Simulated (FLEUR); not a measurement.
# In3Cu (Pm-3m) in FLEUR: notebook

The runs below take In3Cu through band structure, equation of state, with r2SCAN.

Everything below comes from runs of FLEUR MaX-R8.1 (later development tree). Logs are shortened: lines on timing, memory, paths and dates and some standing lists are left out, and cuts for length are marked.

**1. The structure**

The structure is cubic, space group Pm-3m (No. 221). The conventional cell has a = 4.483 Å, b = 4.483 Å, c = 4.483 Å, α = 90.00°, β = 90.00°, γ = 90.00°. In (site symmetry 4/mmm) has 8 In at 3.17 Å and 4 Cu at 3.17 Å as nearest neighbours. Cu (site symmetry m-3m) is surrounded by 12 In at 3.17 Å.

The cell comes from a database or a generator and needn't be the stable form of this composition.

**2. Band structure, r2SCAN**

File inp.xml:

```xml
<?xml version="1.0" encoding="UTF-8" standalone="no"?>
<fleurInput fleurInputVersion="0.39">
   <comment>
      In3Cu                                                                                               
   </comment>
   <calculationSetup>
      <cutoffs Kmax="4.1" Gmax="12.7" GmaxXC="12.7" numbands="0"/>
      <scfLoop itmax="80" minDistance="0.0001" maxIterBroyd="30" imix="Anderson" alpha="0.05" precondParam="0.0" spinf="2.0" sdNocoIR="T"/>
      <coreElectrons ctail="F" frcor="F" kcrel="0" coretail_lmax="0"/>
      <xcFunctional name="LibXC" relativisticCorrections="F">
         <LibXCName exchange="mgga_x_r2scan" correlation="mgga_c_r2scan"/>
         <AuxGGA exchange="117" correlation="130"/>
      </xcFunctional>
      <magnetism jspins="1"/>
      <soc l_soc="F" theta="0.0" phi="0.0" spav="F"/>
      <expertModes spex="0" secvar="F"/>
      <geometryOptimization l_f="F" forcealpha="1.0" forcemix="BFGS" epsdisp="0.00001" epsforce="0.00001"/>
      <ldaU l_linMix="F" mixParam="0.05" spinf="1.0"/>
   </calculationSetup>
   <cell>
      <bzIntegration valenceElectrons="82.0" mode="hist" fermiSmearingEnergy="0.00183747">
         <kPointListSelection listName="default-1"/>
         <!-- k-points included here -->
         <xi:include xmlns:xi="http://www.w3.org/2001/XInclude" href="kpts.xml"> </xi:include>
      </bzIntegration>
      <!-- symmetry operations included here -->
[... 37 lines left out ...]
         <lo type="SCLO" l="1" n="3" eDeriv="1"/>
         <lo type="SCLO" l="2" n="3" eDeriv="2"/>
         <lo type="SCLO" l="3" n="4" eDeriv="2"/>
      </species>
   </atomSpecies>
   <atomGroups>
      <atomGroup species="Indium (In)">
         <relPos label="                   1">1.000/2.000 1.000/2.000 .0000000000</relPos>
         <relPos label="                   2">1.000/2.000 .0000000000 1.000/2.000</relPos>
         <relPos label="                   3">.0000000000 1.000/2.000 1.000/2.000</relPos>
         <force calculate="T" relaxXYZ="TTT"/>
      </atomGroup>
      <atomGroup species="Copper (Cu)">
         <relPos label="                   4">.0000000000 .0000000000 .0000000000</relPos>
         <force calculate="T" relaxXYZ="TTT"/>
      </atomGroup>
   </atomGroups>
   <output dos="F" band="F" slice="F">
      <checks vchk="F" cdinf="F"/>
      <bandDOS minEnergy="-.5*Htr" maxEnergy="0.5*Htr" sigma="0.015" storeEVData="T"/>
      <vacuumDOS vacdos="F" integ="F" star="F" nstars="0" locx1="0.0" locy1="0.0" locx2="0.0" locy2="0.0" nstm="0" tworkf="0.0"/>
      <unfoldingBand unfoldBand="F" supercellX="1" supercellY="1" supercellZ="1"/>
      <plotting iplot="0" polar="F">
         <plot TwoD="T" vec1="  1.0  0.0  0.0" vec2="  0.0  1.0  0.0" vec3="  0.0  0.0  1.0" zero="  0.0  0.0  0.0" file="plot"/>
      </plotting>
      <chargeDensitySlicing numkpt="0" minEigenval="0.0" maxEigenval="0.0" nnne="0" pallst="F"/>
      <specialOutput eonly="F"/>
      <moessbauerParams electricFieldGradient="T" isomerShift="T" coreHyperfine="T" valenceHyperfine="T"/>
      <magneticCircularDichroism mcd="F" energyLo="-10.0" energyUp="0.0"/>
   </output>
  <!-- We include the file relax.xml here to enable relaxations (see documentation) -->
  <xi:include xmlns:xi="http://www.w3.org/2001/XInclude" href="relax.xml"> <xi:fallback/> </xi:include>
</fleurInput>
```

File crystal.txt:

```
In3Cu
&input cartesian=F /
4.4827670000  0.0000000000  0.0000000000
0.0000000000  4.4827670000  0.0000000000
0.0000000000  0.0000000000  4.4827670000
1.8897261246
1.0 1.0 1.0

4
49 0.5000000000  0.5000000000  0.0000000000
49 0.5000000000  0.0000000000  0.5000000000
49 0.0000000000  0.5000000000  0.5000000000
29 0.0000000000  0.0000000000  0.0000000000

&kpt div1=6 div2=6 div3=6 gamma=T /
```

File inp.xml (bands):

```
<?xml version="1.0" encoding="UTF-8" standalone="no"?>
<fleurInput fleurInputVersion="0.39">
   <comment>
      In3Cu                                                                                               
   </comment>
   <calculationSetup>
      <cutoffs Kmax="4.1" Gmax="12.7" GmaxXC="12.7" numbands="0"/>
      <scfLoop itmax="80" minDistance="0.0001" maxIterBroyd="30" imix="Anderson" alpha="0.05" precondParam="0.0" spinf="2.0" sdNocoIR="T"/>
      <coreElectrons ctail="F" frcor="F" kcrel="0" coretail_lmax="0"/>
      <xcFunctional name="LibXC" relativisticCorrections="F">
         <LibXCName exchange="mgga_x_r2scan" correlation="mgga_c_r2scan"/>
         <AuxGGA exchange="117" correlation="130"/>
      </xcFunctional>
      <magnetism jspins="1"/>
      <soc l_soc="F" theta="0.0" phi="0.0" spav="F"/>
      <expertModes spex="0" secvar="F"/>
      <geometryOptimization l_f="F" forcealpha="1.0" forcemix="BFGS" epsdisp="0.00001" epsforce="0.00001"/>
      <ldaU l_linMix="F" mixParam="0.05" spinf="1.0"/>
   </calculationSetup>
   <cell>
      <bzIntegration valenceElectrons="82.0" mode="hist" fermiSmearingEnergy="0.00183747">
         <kPointListSelection listName="path-1"/>
         <!-- k-points included here -->
         <xi:include xmlns:xi="http://www.w3.org/2001/XInclude" href="kpts.xml"> </xi:include>
      </bzIntegration>
      <!-- symmetry operations included here -->
[... 36 lines left out ...]
         <lo type="SCLO" l="1" n="3" eDeriv="0"/>
         <lo type="SCLO" l="1" n="3" eDeriv="1"/>
         <lo type="SCLO" l="2" n="3" eDeriv="2"/>
         <lo type="SCLO" l="3" n="4" eDeriv="2"/>
      </species>
   </atomSpecies>
   <atomGroups>
      <atomGroup species="Indium (In)">
         <relPos label="                   1">1.000/2.000 1.000/2.000 .0000000000</relPos>
         <relPos label="                   2">1.000/2.000 .0000000000 1.000/2.000</relPos>
         <relPos label="                   3">.0000000000 1.000/2.000 1.000/2.000</relPos>
         <force calculate="T" relaxXYZ="TTT"/>
      </atomGroup>
      <atomGroup species="Copper (Cu)">
         <relPos label="                   4">.0000000000 .0000000000 .0000000000</relPos>
         <force calculate="T" relaxXYZ="TTT"/>
      </atomGroup>
   </atomGroups>
   <output dos="F" band="T" slice="F">
      <checks vchk="F" cdinf="F"/>
      <bandDOS minEnergy="-.5*Htr" maxEnergy="0.5*Htr" sigma="0.015" storeEVData="T"/>
      <vacuumDOS vacdos="F" integ="F" star="F" nstars="0" locx1="0.0" locy1="0.0" locx2="0.0" locy2="0.0" nstm="0" tworkf="0.0"/>
      <unfoldingBand unfoldBand="F" supercellX="1" supercellY="1" supercellZ="1"/>
      <plotting iplot="0" polar="F">
         <plot TwoD="T" vec1="  1.0  0.0  0.0" vec2="  0.0  1.0  0.0" vec3="  0.0  0.0  1.0" zero="  0.0  0.0  0.0" file="plot"/>
      </plotting>
      <chargeDensitySlicing numkpt="0" minEigenval="0.0" maxEigenval="0.0" nnne="0" pallst="F"/>
      <specialOutput eonly="F"/>
      <moessbauerParams electricFieldGradient="T" isomerShift="T" coreHyperfine="T" valenceHyperfine="T"/>
      <magneticCircularDichroism mcd="F" energyLo="-10.0" energyUp="0.0"/>
   </output>
  <!-- We include the file relax.xml here to enable relaxations (see documentation) -->
  <xi:include xmlns:xi="http://www.w3.org/2001/XInclude" href="relax.xml"> <xi:fallback/> </xi:include>
</fleurInput>
```

Potentials or basis: all-electron, FLAPW.

Started as:

```console
> inpgen -f crystal.txt -profile fastHighL
> # inp.xml edited to the form shown
> fleur_MPI
> fleur_MPI   # second run, on inp.xml (bands)
```

Log:

```text
Welcome to FLEUR        (www.flapw.de)
      MaX-Release 8.1          (www.max-centre.eu)
 func_ids         498         497         498         497
 MetaGGA potential functional detected - V_tau will be computed
 Auxiliary Potential for radial basis: exchange=         117  correlation=         130
The functional 'Re-regularized SCAN exchange by Furness et al' is an exchange functional, it belongs to the 'MGGA' family and is defined in the reference(s):
[1] J. W. Furness, A. D. Kaplan, J. Ning, J. P. Perdew, and J. Sun.,  J. Phys. Chem. Lett. 11, 8208-8215 (2020)
[2] J. W. Furness, A. D. Kaplan, J. Ning, J. P. Perdew, and J. Sun.,  J. Phys. Chem. Lett. 11, 9248-9248 (2020)
The functional 'Re-regularized SCAN correlation by Furness et al' is a correlation functional, it belongs to the 'MGGA' family and is defined in the reference(s):
[1] J. W. Furness, A. D. Kaplan, J. Ning, J. P. Perdew, and J. Sun.,  J. Phys. Chem. Lett. 11, 8208-8215 (2020)
[2] J. W. Furness, A. D. Kaplan, J. Ning, J. P. Perdew, and J. Sun.,  J. Phys. Chem. Lett. 11, 9248-9248 (2020)
 Using same functional for VXC and EXC

 ========== k-point set info ==========
 Selected k-point list: default-1
 k-point list type: mesh
 6 x 6 x 6
 Number of k points: 20

 ------------Calculation Setup---------------------------
 Number of MPI-tasks      :            1
 Number of PE/node        :            1
 Number of OMP-threads    :            1
 Most efficient MPI parallelization for:
           1           2           4           5          10          20
 Additional eigenvalue parallelization possible
 Number of basis functions:          879
 Approximate size of matrices (H+S) per k-point:         0.012 GB
 --------------------------------------------------------
The functional 'Hammer, Hansen, and Norskov' is an exchange functional, it belongs to the 'GGA' family and is defined in the reference(s):
[1] B. Hammer, L. B. Hansen, and J. K. Nørskov.,  Phys. Rev. B 59, 7413 (1999)
The functional 'Perdew, Burke & Ernzerhof' is a correlation functional, it belongs to the 'GGA' family and is defined in the reference(s):
[1] J. P. Perdew, K. Burke, and M. Ernzerhof.,  Phys. Rev. Lett. 77, 3865 (1996)
[2] J. P. Perdew, K. Burke, and M. Ernzerhof.,  Phys. Rev. Lett. 78, 1396 (1997)
 Using same functional for VXC and EXC
 Using auxiliary GGA potential for the first iteration of MetaGGA calculation.
 Reset of history
 Reset of history
 Iteration:     1   Distance:      27.07511252 me/bohr^3
The functional 'Hammer, Hansen, and Norskov' is an exchange functional, it belongs to the 'GGA' family and is defined in the reference(s):
[1] B. Hammer, L. B. Hansen, and J. K. Nørskov.,  Phys. Rev. B 59, 7413 (1999)
The functional 'Perdew, Burke & Ernzerhof' is a correlation functional, it belongs to the 'GGA' family and is defined in the reference(s):
[1] J. P. Perdew, K. Burke, and M. Ernzerhof.,  Phys. Rev. Lett. 77, 3865 (1996)
[2] J. P. Perdew, K. Burke, and M. Ernzerhof.,  Phys. Rev. Lett. 78, 1396 (1997)
 Using same functional for VXC and EXC
 Iteration:     2   Distance:      23.73373742 me/bohr^3
The functional 'Hammer, Hansen, and Norskov' is an exchange functional, it belongs to the 'GGA' family and is defined in the reference(s):
[1] B. Hammer, L. B. Hansen, and J. K. Nørskov.,  Phys. Rev. B 59, 7413 (1999)
The functional 'Perdew, Burke & Ernzerhof' is a correlation functional, it belongs to the 'GGA' family and is defined in the reference(s):
[1] J. P. Perdew, K. Burke, and M. Ernzerhof.,  Phys. Rev. Lett. 77, 3865 (1996)
[2] J. P. Perdew, K. Burke, and M. Ernzerhof.,  Phys. Rev. Lett. 78, 1396 (1997)
 Using same functional for VXC and EXC
 Iteration:     3   Distance:      22.47787858 me/bohr^3
The functional 'Hammer, Hansen, and Norskov' is an exchange functional, it belongs to the 'GGA' family and is defined in the reference(s):
[1] B. Hammer, L. B. Hansen, and J. K. Nørskov.,  Phys. Rev. B 59, 7413 (1999)
The functional 'Perdew, Burke & Ernzerhof' is a correlation functional, it belongs to the 'GGA' family and is defined in the reference(s):
[1] J. P. Perdew, K. Burke, and M. Ernzerhof.,  Phys. Rev. Lett. 77, 3865 (1996)
[2] J. P. Perdew, K. Burke, and M. Ernzerhof.,  Phys. Rev. Lett. 78, 1396 (1997)
 Using same functional for VXC and EXC
 Iteration:     4   Distance:       8.31695902 me/bohr^3
The functional 'Hammer, Hansen, and Norskov' is an exchange functional, it belongs to the 'GGA' family and is defined in the reference(s):
[1] B. Hammer, L. B. Hansen, and J. K. Nørskov.,  Phys. Rev. B 59, 7413 (1999)
The functional 'Perdew, Burke & Ernzerhof' is a correlation functional, it belongs to the 'GGA' family and is defined in the reference(s):
[1] J. P. Perdew, K. Burke, and M. Ernzerhof.,  Phys. Rev. Lett. 77, 3865 (1996)
[2] J. P. Perdew, K. Burke, and M. Ernzerhof.,  Phys. Rev. Lett. 78, 1396 (1997)
 Using same functional for VXC and EXC
 Iteration:     5   Distance:       2.62481548 me/bohr^3
The functional 'Hammer, Hansen, and Norskov' is an exchange functional, it belongs to the 'GGA' family and is defined in the reference(s):
[1] B. Hammer, L. B. Hansen, and J. K. Nørskov.,  Phys. Rev. B 59, 7413 (1999)
The functional 'Perdew, Burke & Ernzerhof' is a correlation functional, it belongs to the 'GGA' family and is defined in the reference(s):
[1] J. P. Perdew, K. Burke, and M. Ernzerhof.,  Phys. Rev. Lett. 77, 3865 (1996)
[2] J. P. Perdew, K. Burke, and M. Ernzerhof.,  Phys. Rev. Lett. 78, 1396 (1997)
 Using same functional for VXC and EXC
 Iteration:     6   Distance:       1.11013975 me/bohr^3
The functional 'Hammer, Hansen, and Norskov' is an exchange functional, it belongs to the 'GGA' family and is defined in the reference(s):
[1] B. Hammer, L. B. Hansen, and J. K. Nørskov.,  Phys. Rev. B 59, 7413 (1999)
The functional 'Perdew, Burke & Ernzerhof' is a correlation functional, it belongs to the 'GGA' family and is defined in the reference(s):
[1] J. P. Perdew, K. Burke, and M. Ernzerhof.,  Phys. Rev. Lett. 77, 3865 (1996)
[2] J. P. Perdew, K. Burke, and M. Ernzerhof.,  Phys. Rev. Lett. 78, 1396 (1997)
 Using same functional for VXC and EXC
[... 40 lines left out ...]
[2] J. P. Perdew, K. Burke, and M. Ernzerhof.,  Phys. Rev. Lett. 78, 1396 (1997)
 Using same functional for VXC and EXC
 Iteration:    13   Distance:       0.00234403 me/bohr^3
The functional 'Hammer, Hansen, and Norskov' is an exchange functional, it belongs to the 'GGA' family and is defined in the reference(s):
[1] B. Hammer, L. B. Hansen, and J. K. Nørskov.,  Phys. Rev. B 59, 7413 (1999)
The functional 'Perdew, Burke & Ernzerhof' is a correlation functional, it belongs to the 'GGA' family and is defined in the reference(s):
[1] J. P. Perdew, K. Burke, and M. Ernzerhof.,  Phys. Rev. Lett. 77, 3865 (1996)
[2] J. P. Perdew, K. Burke, and M. Ernzerhof.,  Phys. Rev. Lett. 78, 1396 (1997)
 Using same functional for VXC and EXC
 Iteration:    14   Distance:       0.00108443 me/bohr^3
The functional 'Hammer, Hansen, and Norskov' is an exchange functional, it belongs to the 'GGA' family and is defined in the reference(s):
[1] B. Hammer, L. B. Hansen, and J. K. Nørskov.,  Phys. Rev. B 59, 7413 (1999)
The functional 'Perdew, Burke & Ernzerhof' is a correlation functional, it belongs to the 'GGA' family and is defined in the reference(s):
[1] J. P. Perdew, K. Burke, and M. Ernzerhof.,  Phys. Rev. Lett. 77, 3865 (1996)
[2] J. P. Perdew, K. Burke, and M. Ernzerhof.,  Phys. Rev. Lett. 78, 1396 (1997)
 Using same functional for VXC and EXC
 Iteration:    15   Distance:       0.00067191 me/bohr^3
The functional 'Hammer, Hansen, and Norskov' is an exchange functional, it belongs to the 'GGA' family and is defined in the reference(s):
[1] B. Hammer, L. B. Hansen, and J. K. Nørskov.,  Phys. Rev. B 59, 7413 (1999)
The functional 'Perdew, Burke & Ernzerhof' is a correlation functional, it belongs to the 'GGA' family and is defined in the reference(s):
[1] J. P. Perdew, K. Burke, and M. Ernzerhof.,  Phys. Rev. Lett. 77, 3865 (1996)
[2] J. P. Perdew, K. Burke, and M. Ernzerhof.,  Phys. Rev. Lett. 78, 1396 (1997)
 Using same functional for VXC and EXC
 Iteration:    16   Distance:       0.00067818 me/bohr^3
The functional 'Hammer, Hansen, and Norskov' is an exchange functional, it belongs to the 'GGA' family and is defined in the reference(s):
[1] B. Hammer, L. B. Hansen, and J. K. Nørskov.,  Phys. Rev. B 59, 7413 (1999)
The functional 'Perdew, Burke & Ernzerhof' is a correlation functional, it belongs to the 'GGA' family and is defined in the reference(s):
[1] J. P. Perdew, K. Burke, and M. Ernzerhof.,  Phys. Rev. Lett. 77, 3865 (1996)
[2] J. P. Perdew, K. Burke, and M. Ernzerhof.,  Phys. Rev. Lett. 78, 1396 (1997)
 Using same functional for VXC and EXC
 Iteration:    17   Distance:       0.00006020 me/bohr^3

 ********************************************************************
 Run finished successfully
 Stop message:
   all done
 ********************************************************************
```

Run time: 2.9 min. Hardware: 1 thread of Arm Neoverse V2, shared host; peak memory 0.1 GiB.

Results:

```
Free energy                                           : -525321.9552 eV
Band gap along the path                               : none (metal or under the smearing width)
Valence electrons inside the program's atomic spheres : In 19.46; Cu 18.40 (radii In 2.66, Cu 2.66 bohr)
```

Levels at the corners of the path, in eV from the Fermi level:
```
point  band 37  band 38  band 39  band 40  band 41  band 42  band 43  band 44  band 45  band 46
    Γ    -2.50    -1.95    -1.95    -1.95    -0.57    -0.57     0.81     5.40     5.40     5.40
    X    -2.50    -2.47    -0.45     0.47     0.47     1.16     1.16     1.30     2.56     2.77
    M    -2.69    -2.46    -2.37    -2.25     2.40     2.57     3.04     3.04     3.34     3.34
    Γ    -2.50    -1.95    -1.95    -1.95    -0.57    -0.57     0.81     5.40     5.40     5.40
    R    -2.98    -2.98    -2.44    -2.44    -1.89    -1.89    -1.89    -1.11    10.36    10.36
    X    -2.50    -2.47    -0.45     0.47     0.47     1.16     1.16     1.30     2.56     2.77
    M    -2.69    -2.46    -2.37    -2.25     2.40     2.57     3.04     3.04     3.34     3.34
    R    -2.98    -2.98    -2.44    -2.44    -1.89    -1.89    -1.89    -1.11    10.36    10.36
```

Core levels (eV from the Fermi level):
| atom | levels |
| --- | --- |
| 1 In | 1s1/2 -27734.6, 2s1/2 -4148.0, 2p1/2 -3867.4, 2p3/2 -3656.5, 3s1/2 -783.8, 3p1/2 -670.6, 3p3/2 -632.5, 3d3/2 -432.7, 3d5/2 -424.9 |
| 2 In | 1s1/2 -27734.6, 2s1/2 -4148.0, 2p1/2 -3867.4, 2p3/2 -3656.5, 3s1/2 -783.8, 3p1/2 -670.6, 3p3/2 -632.5, 3d3/2 -432.7, 3d5/2 -424.9 |
| 3 In | 1s1/2 -27734.6, 2s1/2 -4148.0, 2p1/2 -3867.4, 2p3/2 -3656.5, 3s1/2 -783.8, 3p1/2 -670.6, 3p3/2 -632.5, 3d3/2 -432.7, 3d5/2 -424.9 |
| 4 Cu | 1s1/2 -8846.9, 2s1/2 -1059.3, 2p1/2 -927.3, 2p3/2 -906.8 |

Caveat: the meta-GGA is that of a development version, with a GGA for the radial functions and cores and without core tails; spin-orbit coupling is left out, which moves the levels of the heavy elements.

**3. Equation of state, r2SCAN, 21.17 Å³/atom (volume scaled by 0.94)**

Changes to inp.xml since step 2:

```diff
@@ -27,3 +27,3 @@
       <xi:include xmlns:xi="http://www.w3.org/2001/XInclude" href="sym.xml"> </xi:include>
-      <bulkLattice scale="1.0">
+      <bulkLattice scale="0.9795861087">
          <bravaisMatrix>
```

Potentials or basis: all-electron, FLAPW.

Started as:

```console
> inpgen -f crystal.txt -profile fastHighL
> # inp.xml edited to the form shown
> fleur_MPI
```

Run time: 2.3 min. Hardware: 1 thread of Arm Neoverse V2, shared host; peak memory 0.1 GiB.

It converged, with:

```yaml
Free_energy: -525321.9619 eV
Band_gap_on_the_k_mesh: none (metal or under the smearing width)
Valence_electrons_inside_the_program's_atomic_spheres: In 19.52; Cu 18.47 (radii In 2.66, Cu 2.66 bohr)
```

Caveat: the meta-GGA is that of a development version, with a GGA for the radial functions and cores and without core tails.

**4. Equation of state, r2SCAN, 21.62 Å³/atom (volume scaled by 0.96)**

Changes to inp.xml since step 3:

```diff
@@ -27,3 +27,3 @@
       <xi:include xmlns:xi="http://www.w3.org/2001/XInclude" href="sym.xml"> </xi:include>
-      <bulkLattice scale="0.9795861087">
+      <bulkLattice scale="0.9864848297">
          <bravaisMatrix>
```

Started as:

```console
> inpgen -f crystal.txt -profile fastHighL
> # inp.xml edited to the form shown
> fleur_MPI
```

Run time: 2.3 min. Hardware: 1 thread of Arm Neoverse V2, shared host; peak memory 0.1 GiB.

Results (log left out):

```
Free energy                                           : -525321.9715 eV
Band gap on the k mesh                                : none (metal or under the smearing width)
Valence electrons inside the program's atomic spheres : In 19.50; Cu 18.45 (radii In 2.66, Cu 2.66 bohr)
```

Caveat: the meta-GGA is that of a development version, with a GGA for the radial functions and cores and without core tails.

**5. Equation of state, r2SCAN, 22.52 Å³/atom**

Changes to inp.xml since step 4:

```diff
@@ -27,3 +27,3 @@
       <xi:include xmlns:xi="http://www.w3.org/2001/XInclude" href="sym.xml"> </xi:include>
-      <bulkLattice scale="0.9864848297">
+      <bulkLattice scale="1.0000000000">
          <bravaisMatrix>
```

Started as:

```console
> inpgen -f crystal.txt -profile fastHighL
> # inp.xml edited to the form shown
> fleur_MPI
```

Wall time 2.5 min (1 thread of Arm Neoverse V2, shared host); peak memory 0.1 GiB.

It converged, with:

```yaml
Free_energy: -525321.9552 eV
Band_gap_on_the_k_mesh: none (metal or under the smearing width)
Valence_electrons_inside_the_program's_atomic_spheres: In 19.46; Cu 18.40 (radii In 2.66, Cu 2.66 bohr)
```

Caveat: the meta-GGA is that of a development version, with a GGA for the radial functions and cores and without core tails.

(Continued in part 2 of 2.)
